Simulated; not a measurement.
**ZnCu: stress in a strained cell**

ZnCu is deformed so: equal xx and yy strain of -2 %. What stress and forces result, by LAPW, PAW and all-electron datasets made for the crystal?

Method: DFT PBEsol, scalar-relativistic.

## 1. The structure to begin with

It takes space group Pm-3m (No. 221, cubic). Conventional cell: a = 2.945 Å, b = 2.945 Å, c = 2.945 Å, α = 90.00°, β = 90.00°, γ = 90.00°. Zn (site symmetry m-3m) is surrounded by 8 Cu at 2.55 Å. Around Cu (site symmetry m-3m) lie 8 Zn at 2.55 Å.

As a file:

```
Zn Cu
1.0
     2.94500    0.00000    0.00000
     0.00000    2.94500    0.00000
     0.00000    0.00000    2.94500
Zn Cu
1 1
Direct
  0.50000 0.50000 0.50000
  0.00000 0.00000 0.00000
```

Atoms are numbered in the order of the input: Zn1, Cu2.

## 2. The deformed structure

Space group Pm-3m before, P4/mmm after.

## 3. All-electron LAPW

Contents of input.yaml:

```yaml
crystal:
  lattice:
    - [2.8861, 0.0, 0.0]
    - [0.0, 2.8861, 0.0]
    - [0.0, 0.0, 2.945]
  atoms:
    - { symbol: Zn, position: [0.5, 0.5, 0.5] }
    - { symbol: Cu, position: [0.0, 0.0, 0.0] }
kpoints:
  mp_grid: { grid: [14, 14, 14] }
  band_path:
    path:
      - [0.0, 0.0, 0.0]
      - [0.0, 0.5, 0.0]
      - [0.5, 0.5, 0.0]
      - [0.0, 0.0, 0.0]
      - [0.0, 0.0, 0.5]
      - [0.0, 0.5, 0.5]
      - [0.5, 0.5, 0.5]
      - [0.0, 0.0, 0.5]
      - [0.0, 0.5, 0.0]
    npoints: 5
scf:
  occupations: { method: fermi_dirac, width: 0.05 }
hamiltonian:
  xc: pbesol
  pseudopotentials: { kind: all_electron, lapw: { basis_error: 0.0005 } }
output:
  forces: true
  stress: true
  eigenvalues: true
```

The run is started by

```
> dft run input.yaml --threads 1 --pin off --max-ram 3072MiB --backend cpu --events-out ev --progress --plain --runs-dir out
```

Standard output (excerpt; [...] marks lines left out):

```text
LAPW: plane waves up to 9.285 Å⁻¹, error target 5.0e-4 eV per atom; small_component_spin mean_spin; Cu in spheres of 1.259 Å, 19 of its electrons in bands, Dirac shells []; Zn in spheres of 1.257 Å, 20 of its electrons in bands, Dirac shells []
[...]
Pseudopotentials: kind: all_electron
Pseudopotential: Zn, LAPW, valence charge 20, Koelling and Harmon's equation, gaussian nucleus
Pseudopotential: Cu, LAPW, valence charge 19, Koelling and Harmon's equation, gaussian nucleus
Functional definition: PBEsol
[...]
Crystal: 2 atoms, lattice volume = 24.531 Å³
Basis set: ecut = 328.4776102312357 eV, 341 PW (Γ), exchange–correlation at level 2
Bands: 24, of which v1, the nominal top of the filled ones, is band 20 counted from 1 (19 counted from 0)
Symmetry: 16 space group operations
Space group: P4/mmm (ITA 123), of the structure as read, at distance tolerance 2.9e-5 Å
k-points: 288 of 2744
[...]
SCF iter   1: F=—  HF=-93834.258894 eV  |F-HF|=—  |Δ(HF+E_count)|=         —  Δρ=4.84e-2  dr2=4.58e-1  ethr=1.17e-3  ⟨swp⟩=2.1  Hψ=43877  notcnv=0
[...]
SCF iter  10: F=-93833.020845 eV  HF=-93833.020845 eV  |F-HF|=1.92e-9  |Δ(HF+E_count)|=   5.75e-8  Δρ=1.09e-6  dr2=4.00e-10  ethr=1.27e-10  ⟨swp⟩=2.0  Hψ=19465  notcnv=0
[...]
NSCF: frozen V_eff on 41 k-points
SCF converged after 10 iterations
Free energy (F): -93833.020845 eV
[...]
E sigma→0 (E₀):  -93833.019093 eV
Entropy (-TS):   -0.003503 eV (-1.752 meV/atom)
Fermi energy:    16.787292 eV
[...]
--- Forces (eV/Å), atoms counted from 1 ---
  atom   1  Zn    -0.00000000     0.00000000     0.00000000
  atom   2  Cu    -0.00000000     0.00000000     0.00000000
[...]
--- Stress (GPa, compression-positive) ---
        0.650456       0.000000       0.000000
        0.000000       0.650456       0.000000
        0.000000       0.000000      -0.205389
  P = ⅓ Tr σ = 0.3652 GPa (3.652 kbar)
--- Band table (eV; the first three rows and the last of 288) ---
  k-point 0: bands = ["-109.2217", "-95.9909", "-63.5350", "-63.5337", "-63.5337", "-53.5203", "-53.5109", "-53.5109", "6.0644", "8.8374", "8.8454", "9.6077", "9.6077", "9.6372", "13.0926", "13.1241", "14.0014", "14.0014", "14.0248", "22.5871", "23.3113", "23.3113", "27.9909", "28.4553"]
[...]
```

Wall time 94 s (1 thread of Arm Neoverse V1, shared host); peak memory 0.98 GiB.

Read from it: pressure 0.37 GPa; no gap.

## 4. Frozen-core PAW

Contents of input.yaml:

```yaml
crystal:
  lattice:
    - [2.8861, 0.0, 0.0]
    - [0.0, 2.8861, 0.0]
    - [0.0, 0.0, 2.945]
  atoms:
    - { symbol: Zn, position: [0.5, 0.5, 0.5] }
    - { symbol: Cu, position: [0.0, 0.0, 0.0] }
kpoints:
  mp_grid: { grid: [14, 14, 14] }
scf:
  occupations: { method: fermi_dirac, width: 0.05 }
hamiltonian:
  xc: pbesol
  pseudopotentials: { kind: paw }
output:
  forces: true
  stress: true
  eigenvalues: true
  efg: { contact_densities: true }
```

The run is started by

```
> dft run input.yaml --threads 1 --pin off --max-ram 3072MiB --backend cpu --events-out ev --progress --plain --runs-dir out
```

Standard output (excerpt; [...] marks lines left out):

```text
[...]
Pseudopotentials: kind: paw
Pseudopotential: Zn, paw, valence charge 12, recommended cutoff 420 eV (normal)
Pseudopotential: Cu, paw, valence charge 19, recommended cutoff 420 eV (normal)
Functional definition: PBEsol
[...]
Crystal: 2 atoms, lattice volume = 24.531 Å³
Basis set: ecut = 420 eV, 461 PW (Γ), exchange–correlation on 40×40×40 points (8 copies of the dense FFT grid, shifted against one another)
Bands: 20, of which v1, the nominal top of the filled ones, is band 16 counted from 1 (15 counted from 0)
Symmetry: 16 space group operations
Space group: P4/mmm (ITA 123), of the structure as read, at distance tolerance 2.9e-5 Å
k-points: 288 of 2744
[...]
SCF iter   1: F=—  HF=-9869.892255 eV  |F-HF|=—  |Δ(HF+E_count)|=         —  Δρ=1.37e-2  dr2=2.46e-2  ethr=1.77e-3  ⟨swp⟩=5.7  Hψ=24662  notcnv=0
[...]
  atom   1  Zn     0.00000000    -0.00000000     0.00000000
  atom   2  Cu     0.00000000     0.00000000     0.00000000
[...]
--- Stress (GPa, compression-positive) ---
        0.649359       0.000000       0.000000
        0.000000       0.649359       0.000000
        0.000000       0.000000      -0.200063
  P = ⅓ Tr σ = 0.3662 GPa (3.662 kbar)
--- PAW observables at the nuclei: V_zz in 10²¹ V/m², potentials from the cell's mean, atoms counted from 1 ---
  atom   1  Zn V_zz =    +0.183801   η = 0.0000   by run symmetry: allowed
            electrostatic potential = -3949.471726 V   contact ρ = 166277.606999 e/Å³
  atom   2  Cu V_zz =    +0.414765   η = 0.0000   by run symmetry: allowed
            electrostatic potential = -3761.229372 V   contact ρ = 147255.107366 e/Å³
--- Band table (eV; the first three rows and the last of 288) ---
  k-point 0: bands = ["-97.6772", "-55.2036", "-55.1936", "-55.1936", "4.3799", "7.1465", "7.1546", "7.9140", "7.9140", "7.9435", "11.4088", "11.4399", "12.3176", "12.3176", "12.3413", "20.9034", "21.6270", "21.6270", "26.3117", "26.7759"]
[...]
```

It took 9.3 s on 1 thread of Arm Neoverse V1, shared host; peak memory 0.44 GiB.

This run gives: pressure 0.37 GPa; no gap; Vzz Zn1 0.18 (η = 0.00), Cu2 0.41 (η = 0.00) (10²¹ V/m²).

## 5. Datasets made for this crystal

input.yaml, as its differences from that of step 4:

```diff
@@ -14,3 +14,3 @@
   xc: pbesol
-  pseudopotentials: { kind: paw }
+  pseudopotentials: { kind: all_electron, datasets: crystal }
 output:
```

The run is started by

```
> dft run input.yaml --threads 1 --pin off --max-ram 3072MiB --backend cpu --events-out ev --progress --plain --runs-dir out
```

Standard output (excerpt; [...] marks lines left out):

```text
[...]
Pseudopotentials: kind: all_electron
Pseudopotential: Zn, paw, valence charge 20, recommended cutoff 320 eV (normal), Koelling and Harmon's equation, gaussian nucleus
Pseudopotential: Cu, paw, valence charge 19, recommended cutoff 320 eV (normal), Koelling and Harmon's equation, gaussian nucleus
Functional definition: PBEsol
[...]
Crystal: 2 atoms, lattice volume = 24.531 Å³
Basis set: ecut = 320 eV, 321 PW (Γ), exchange–correlation on 36×36×36 points (8 copies of the dense FFT grid, shifted against one another)
Bands: 16, of which v1, the nominal top of the filled ones, is band 12 counted from 1 (11 counted from 0)
Symmetry: 16 space group operations
Space group: P4/mmm (ITA 123), of the structure as read, at distance tolerance 2.9e-5 Å
k-points: 288 of 2744
[...]
  atom   1  Zn     0.00000000    -0.00000000     0.00000000
  atom   2  Cu    -0.00000000     0.00000000     0.00000000
[...]
--- Stress (GPa, compression-positive) ---
        0.651063       0.000000       0.000000
        0.000000       0.651063       0.000000
        0.000000       0.000000      -0.204562
  P = ⅓ Tr σ = 0.3659 GPa (3.659 kbar)
  It holds what live shells' own plane waves past their cutoff add
--- PAW observables at the nuclei: V_zz in 10²¹ V/m², potentials from the cell's mean, atoms counted from 1 ---
  atom   1  Zn V_zz =    +0.184177   η = 0.0000   by run symmetry: allowed
            electrostatic potential = -3947.917641 V   contact ρ = 166347.512194 e/Å³
  atom   2  Cu V_zz =    +0.421967   η = 0.0000   by run symmetry: allowed
            electrostatic potential = -3759.744767 V   contact ρ = 147325.488857 e/Å³
--- Band table (eV; the first three rows and the last of 288) ---
  k-point 0: bands = ["6.0644", "8.8373", "8.8453", "9.6077", "9.6077", "9.6372", "13.0924", "13.1240", "14.0016", "14.0016", "14.0248", "22.5871", "23.3113", "23.3113"]
[...]
```

Wall time 35 s (1 thread of Arm Neoverse V1, shared host); peak memory 0.82 GiB.

Result: pressure 0.37 GPa; no gap; Vzz Zn1 0.18 (η = 0.00), Cu2 0.42 (η = 0.00) (10²¹ V/m²).

## 6. Side by side

Stress (GPa, compression positive):

| method | xx | yy | zz | yz | xz | xy |
| --- | --- | --- | --- | --- | --- | --- |
| LAPW | 0.65 | 0.65 | -0.21 | 0.00 | 0.00 | 0.00 |
| PAW | 0.65 | 0.65 | -0.20 | 0.00 | 0.00 | 0.00 |
| crystal datasets | 0.65 | 0.65 | -0.20 | 0.00 | 0.00 | 0.00 |

```
          method  pressure (GPa)  Vzz Zn1 (10²¹ V/m²)  Vzz Cu2 (10²¹ V/m²)  SCF cycles, all passes
            LAPW            0.37                    –                    –                      10
             PAW            0.37                 0.18                 0.41                       6
crystal datasets            0.37                 0.18                 0.42                      10
```

## 7. Summary of results

| quantity | value |
| --- | --- |
| pressure | LAPW 0.37, PAW 0.37, crystal datasets 0.37 GPa |
| largest shear or deviatoric stress (LAPW) | 0.57 GPa |

The largest part of the stress beyond the pressure is 0.57 GPa in size, in the zz component; the atoms are carried along and not relaxed. No run of the undeformed cell stands beside it, so the pressure holds what the given cell had before the change. PAW: stress within 0.01 GPa of LAPW. Crystal datasets: stress within 0.01 GPa of LAPW.
